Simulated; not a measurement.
# Li3Ga2: varying the input

The task: vary one input for Li3Ga2 at random, run each variation, and where one fails, undo its changes one group at a time.

Computed with an electronic-structure code (DFT PBE, scalar-relativistic, plane waves, PAW for the reference; the trials change it, as their inputs show, unless a step's input says otherwise).

4 further runs of the same task are left out: 2 that didn't finish, 2 set aside as unsound or not needed.

## (1) The starting structure

It takes space group R-3m (No. 166, trigonal). Conventional cell: a = 4.367 Å, b = 4.367 Å, c = 13.896 Å, α = 90.00°, β = 90.00°, γ = 120.00°. Li (site symmetry 3m) has 4 Li at 2.64 to 2.71 Å and 4 Ga at 2.67 to 2.87 Å as nearest neighbours. Li (site symmetry -3m) has 6 Li at 2.71 Å and 2 Ga at 2.76 Å as nearest neighbours. Ga (site symmetry 3m) has 5 Li at 2.67 to 2.87 Å and 3 Ga at 2.67 Å as nearest neighbours.

Coordinates:

```xyz
5
Lattice="2.1835 1.2606 4.6320 -2.1835 1.2606 4.6320 0.0000 -2.5213 4.6320" Properties=species:S:1:pos:R:3 pbc="T T T"
Li    0.0000    0.0000    5.6279
Li    0.0000    0.0000    8.2681
Li    0.0000    0.0000    0.0000
Ga    0.0000    0.0000   11.1349
Ga    0.0000    0.0000    2.7611
```

Source of the structure: the Crystallography Open Database. It is taken as it stands there.

## (2) The reference run

Contents of input.yaml:

```yaml
crystal:
  lattice:
    - [2.1834993638, 1.2606439455, 4.632]
    - [-2.1834993638, 1.2606439455, 4.632]
    - [0.0, -2.521287891, 4.632]
  atoms:
    - { symbol: Li, position: [0.405, 0.405, 0.405] }
    - { symbol: Li, position: [0.595, 0.595, 0.595] }
    - { symbol: Li, position: [0.0, 0.0, 0.0] }
    - { symbol: Ga, position: [0.8013, 0.8013, 0.8013] }
    - { symbol: Ga, position: [0.1987, 0.1987, 0.1987] }
basis:
  ecutwfc: 420
kpoints:
  mp_grid: { grid: [6, 6, 6] }
hamiltonian:
  xc: pbe
scf:
  occupations: { method: gaussian, width: 0.1 }
output:
  forces: true
  stress: true
  eigenvalues: true
```

The run is started by

```console
$ dft run input.yaml --threads 1 --pin off --max-ram 1331MiB --backend cpu --events-out ev --progress --plain --runs-dir out
```

What it wrote, cut to the lines that bear on the results:

```text
Warning: RAYON_NUM_THREADS=1 ignored (pool sized by the plan → 1); use --threads N
[...]
Pseudopotentials: kind: paw
Pseudopotential: Li, paw, valence charge 3, recommended cutoff 420 eV (normal), Li.paw
Pseudopotential: Ga, paw, valence charge 13, recommended cutoff 420 eV (normal), Ga.paw
Functional definition: PBE
[...]
Crystal: 5 atoms, lattice volume = 76.501 Å³
Basis set: ecut = 420 eV, 1509 PW (Γ), exchange–correlation on 72×72×72 points (8 copies of the dense FFT grid, shifted against one another)
Bands: 23, of which v1, the nominal top of the filled ones, is band 18 counted from 1 (17 counted from 0)
Symmetry: 12 space group operations
Space group: R-3m (ITA 166), of the structure as read, at distance tolerance 4.2e-5 Å
k-points: 32 of 216
[...]
SCF iter   1: F=—  HF=-8181.729052 eV  |F-HF|=—  |Δ(HF+E_count)|=         —  Δρ=2.26e-3  dr2=5.54e-3  ethr=1.77e-3  ⟨swp⟩=5.7  Hψ=3144  notcnv=0
[...]
SCF iter   7: F=-8181.726529 eV  HF=-8181.726529 eV  |F-HF|=4.20e-8  |Δ(HF+E_count)|=   8.02e-9  Δρ=8.55e-6  dr2=4.28e-8  ethr=2.86e-10  ⟨swp⟩=7.3  Hψ=3114  notcnv=0
[...]
SCF converged after 7 iterations
Free energy (F): -8181.726529 eV
[...]
E sigma→0 (E₀):  -8181.723510 eV
Entropy (-TS):   -0.006039 eV (-1.208 meV/atom)
Fermi energy:    6.189500 eV
[...]
--- Forces (eV/Å), atoms counted from 1 ---
  atom   1  Li     0.00000000    -0.00000000    -0.09954058
  atom   2  Li     0.00000000     0.00000000     0.09954058
  atom   3  Li    -0.00000000     0.00000000    -0.00000000
  atom   4  Ga     0.00000000     0.00000000    -0.22058190
  atom   5  Ga     0.00000000    -0.00000000     0.22058190
[...]
--- Stress (GPa, compression-positive) ---
       -0.329751       0.000000       0.000000
       -0.000000      -0.329751      -0.000000
       -0.000000      -0.000000       0.191821
  P = ⅓ Tr σ = -0.1559 GPa (-1.559 kbar)
--- Band table (eV; the first three rows and the last of 32) ---
  k-point 0: bands = ["-40.2717", "-40.0733", "-40.0555", "-8.6242", "-8.6242", "-8.5642", "-8.5642", "-8.4844", "-8.4659", "-8.3516", "-8.3516", "-8.3436", "-8.3436", "-2.8562", "3.9703", "5.3705", "6.7547", "6.7547", "7.2873", "8.5418", "8.5418", "10.6645", "10.6645"]
[...]
```

Wall time 6.7 s (1 thread of an x86-64 CPU, shared host); peak memory 0.38 GiB.

Result: -1636.3447 eV/atom at zero smearing, pressure -0.16 GPa, largest force 0.221 eV/Å and no gap on the mesh.

The inputs are trials, many of them unsound on purpose. Their numbers show the effect of the settings and aren't properties of the material. Energies are extrapolated to zero smearing. Many trials also carry a cap on SCF cycles, which stays when other changes are undone.

## (3) Trial 1

Changes to input.yaml since step 2:

```diff
@@ -17,4 +17,6 @@
   xc: pbe
+  dispersion: d3bjatm
 scf:
   occupations: { method: gaussian, width: 0.1 }
+  n_extra_bands: 2
 output:
@@ -23 +25,2 @@
   eigenvalues: true
+  populations: true
```

The run is started by

```console
$ dft run input.yaml --threads 1 --pin off --max-ram 1331MiB --backend cpu --events-out ev --progress --plain --runs-dir out
```

What it wrote, cut to the lines that bear on the results:

```text
[...]
SCF converged after 7 iterations
Free energy (F): -8183.002372 eV
[...]
E sigma→0 (E₀):  -8182.999353 eV
Entropy (-TS):   -0.006039 eV (-1.208 meV/atom)
Fermi energy:    6.189491 eV
[...]
--- Forces (eV/Å), atoms counted from 1 ---
  atom   1  Li     0.00000000    -0.00000000    -0.10253456
  atom   2  Li     0.00000000     0.00000000     0.10253456
  atom   3  Li     0.00000000     0.00000000     0.00000000
  atom   4  Ga     0.00000000     0.00000000    -0.22063543
  atom   5  Ga     0.00000000    -0.00000000     0.22063543
[...]
--- Stress (GPa, compression-positive) ---
       -2.910310      -0.000000      -0.000000
        0.000000      -2.910310       0.000000
        0.000000       0.000000      -2.389955
  P = ⅓ Tr σ = -2.7369 GPa (-27.369 kbar)
--- Band table (eV; the first three rows and the last of 32) ---
  k-point 0: bands = ["-40.2716", "-40.0732", "-40.0554", "-8.6243", "-8.6243", "-8.5643", "-8.5643", "-8.4845", "-8.4660", "-8.3518", "-8.3518", "-8.3437", "-8.3437", "-2.8563", "3.9703", "5.3705", "6.7547", "6.7547", "7.2873", "8.5418"]
[...]
--- Löwdin populations: 5 sites ---
  site symbol       q [e]
     0     Li      2.3224
     1     Li      2.3224
     2     Li      2.3080
     3     Ga     13.9115
     4     Ga     13.9115
  spilling = 0.006407 (of n_electrons = 35.000000)
```

Run time: 7.7 s. Hardware: 1 thread of an x86-64 CPU, shared host; peak memory 0.38 GiB.

The run converges in 7 SCF iterations on 32 irreducible k-points: pressure -2.74 GPa, largest force 0.221 eV/Å, no gap on the mesh.

## (4) Trial 2

Changes to input.yaml since step 2:

```diff
@@ -14,3 +14,3 @@
 kpoints:
-  mp_grid: { grid: [6, 6, 6] }
+  mp_grid: { grid: [3, 3, 3] }
 hamiltonian:
@@ -18,3 +18,4 @@
 scf:
-  occupations: { method: gaussian, width: 0.1 }
+  occupations: { method: tetrahedron_uncorrected }
+  max_iter: 78
 output:
@@ -23 +24,2 @@
   eigenvalues: true
+spin: 2
```

The run is started by

```console
$ dft run input.yaml --threads 1 --pin off --max-ram 1331MiB --backend cpu --events-out ev --progress --plain --runs-dir out
```

What it wrote:

```text
Error: YAML parse error: error: line 25 column 1: unknown field `spin`, expected one of crystal, accuracy, basis, kpoints, hamiltonian, magnetization, projection, total_charge, correlation, batch, efield, external_charges, scf, relax, neb, saddle, md, ramp, phonons, dielectric, real_time, elastic, magnetic_configurations, gw, evaluate, workflow, output, checkpoint, execution
  --> <input>:25:1
   |
23 |   stress: true
24 |   eigenvalues: true
25 | spin: 2
   | ^ unknown field `spin`, expected one of crystal, accuracy, basis, kpoints, hamiltonian, magnetization, projection, total_charge, correlation, batch, efield, external_charges, scf, relax, neb, saddle, md, ramp, phonons, dielectric, real_time, elastic, magnetic_configurations, gw, evaluate, workflow, output, checkpoint, execution
```

Wall time 0.02 s (1 thread, shared host); peak memory 0.05 GiB.

The program refuses the input.

## (5) Trial 2, without the unknown key

Changes to input.yaml since step 4:

```diff
@@ -24,2 +24 @@
   eigenvalues: true
-spin: 2
```

The run is started by

```console
$ dft run input.yaml --threads 1 --pin off --max-ram 1331MiB --backend cpu --events-out ev --progress --plain --runs-dir out
```

What it wrote, cut to the lines that bear on the results:

```text
Warning: RAYON_NUM_THREADS=1 ignored (pool sized by the plan → 1); use --threads N
band count auto-derived: 24 (N_el = 35.0; filled up to band 18; 23 by the electrons, moments and atoms)
[...]
Pseudopotentials: kind: paw
Pseudopotential: Li, paw, valence charge 3, recommended cutoff 420 eV (normal), Li.paw
Pseudopotential: Ga, paw, valence charge 13, recommended cutoff 420 eV (normal), Ga.paw
Functional definition: PBE
[...]
Crystal: 5 atoms, lattice volume = 76.501 Å³
Basis set: ecut = 420 eV, 1509 PW (Γ), exchange–correlation on 72×72×72 points (8 copies of the dense FFT grid, shifted against one another)
Bands: 24, of which v1, the nominal top of the filled ones, is band 18 counted from 1 (17 counted from 0)
Symmetry: 12 space group operations
Space group: R-3m (ITA 166), of the structure as read, at distance tolerance 4.2e-5 Å
k-points: 6 of 27
[...]
SCF iter   1: F=—  HF=-8181.078265 eV  |F-HF|=—  |Δ(HF+E_count)|=         —  Δρ=1.39e-3  dr2=3.32e-3  ethr=1.77e-3  ⟨swp⟩=6.2  Hψ=614  notcnv=0
[...]
SCF iter   7: F=-8181.076541 eV  HF=-8181.076541 eV  |F-HF|=3.82e-8  |Δ(HF+E_count)|=   5.51e-8  Δρ=6.73e-6  dr2=2.56e-8  ethr=2.86e-10  ⟨swp⟩=5.7  Hψ=539  notcnv=0
[...]
SCF converged after 7 iterations
Free energy (F): -8181.076541 eV
[...]
E sigma→0 (E₀):  -8181.076541 eV
Entropy (-TS):   -0.010742 eV (-2.148 meV/atom)
Fermi energy:    6.126991 eV
[...]
--- Forces (eV/Å), atoms counted from 1 ---
  atom   1  Li     0.00000000    -0.00000000    -0.04872336
  atom   2  Li    -0.00000000     0.00000000     0.04872336
  atom   3  Li     0.00000000    -0.00000000     0.00000000
  atom   4  Ga     0.00000000     0.00000000    -0.22529277
  atom   5  Ga     0.00000000    -0.00000000     0.22529277
[...]
--- Stress (GPa, compression-positive) ---
        1.443009       0.000000      -0.000000
       -0.000000       1.443009       0.000000
        0.000000       0.000000      -0.620570
  P = ⅓ Tr σ = 0.7551 GPa (7.551 kbar)
--- Band table (eV; the first three rows and the last of 6) ---
[... band rows left out ...]
[...]
```

Wall time 2.6 s (1 thread of an x86-64 CPU, shared host); peak memory 0.33 GiB.

The run converges in 7 SCF iterations on 6 irreducible k-points: energy 129 meV per atom above the reference, pressure 0.76 GPa, largest force 0.225 eV/Å, no gap on the mesh.

## (6) Trial 3

Changes to input.yaml since step 2:

```diff
@@ -12,3 +12,3 @@
 basis:
-  ecutwfc: 420
+  ecutwfc: 330
 kpoints:
@@ -16,5 +16,7 @@
 hamiltonian:
-  xc: pbe
+  xc: lda
 scf:
-  occupations: { method: gaussian, width: 0.1 }
+  occupations: { method: gaussian, width: 0.06 }
+  mixing: { algorithm: anderson, preconditioner: kerker_dos }
+  max_iter: 60
 output:
```

The run is started by

```console
$ dft run input.yaml --threads 1 --pin off --max-ram 1331MiB --backend cpu --events-out ev --progress --plain --runs-dir out
```

What it wrote, cut to the lines that bear on the results:

```text
Warning: basis.ecutwfc = 330 eV is below the records' recommended 420 eV, and the density's cutoff is lower with it unless basis.ecutrho_ratio is high enough to keep the records' density cutoff: compare with a run at a higher cutoff
Warning: RAYON_NUM_THREADS=1 ignored (pool sized by the plan → 1); use --threads N
[...]
Pseudopotentials: kind: paw
Pseudopotential: Li, paw, valence charge 3, recommended cutoff 420 eV (normal), Li.paw
Pseudopotential: Ga, paw, valence charge 13, recommended cutoff 420 eV (normal), Ga.paw
Functional definition: SPW92
[...]
Crystal: 5 atoms, lattice volume = 76.501 Å³
Basis set: ecut = 330 eV, 1027 PW (Γ)
Bands: 23, of which v1, the nominal top of the filled ones, is band 18 counted from 1 (17 counted from 0)
Symmetry: 12 space group operations
Space group: R-3m (ITA 166), of the structure as read, at distance tolerance 4.2e-5 Å
k-points: 32 of 216
[...]
SCF iter   7: F=-8020.616991 eV  HF=-8020.616991 eV  |F-HF|=5.82e-9  |Δ(HF+E_count)|=   3.99e-7  Δρ=6.11e-6  dr2=3.54e-8  ethr=2.86e-10  ⟨swp⟩=6.4  Hψ=3183  notcnv=0
[...]
SCF converged after 7 iterations
Stability not checked: this state was not tested for a lower state beside it, because the mixer in use, unlike msr1, does not test its closes by its own steps (another_mixer; see scf.mixing.algorithm and scf.lower_state_search)
Free energy (F): -8020.616991 eV
[...]
E sigma→0 (E₀):  -8020.615445 eV
Entropy (-TS):   -0.003092 eV (-0.618 meV/atom)
Fermi energy:    5.928282 eV
[...]
--- Forces (eV/Å), atoms counted from 1 ---
  atom   1  Li     0.00000000    -0.00000000    -0.05177121
  atom   2  Li     0.00000000     0.00000000     0.05177121
  atom   3  Li    -0.00000000     0.00000000    -0.00000000
  atom   4  Ga     0.00000000     0.00000000    -0.11403043
  atom   5  Ga     0.00000000    -0.00000000     0.11403043
[...]
--- Stress (GPa, compression-positive) ---
       -4.269954       0.000000       0.000000
        0.000000      -4.269954       0.000000
       -0.000000       0.000000      -2.914536
  P = ⅓ Tr σ = -3.8181 GPa (-38.181 kbar)
--- Band table (eV; the first three rows and the last of 32) ---
[... band rows left out ...]
[...]
```

It took 4.9 s on 1 thread of an x86-64 CPU, shared host; peak memory 0.34 GiB.

The run converges in 7 SCF iterations on 32 irreducible k-points: pressure -3.82 GPa, largest force 0.114 eV/Å, no gap on the mesh. It warns that the cutoff lies under the recommended one.

(Continued in part 2 of 2.)
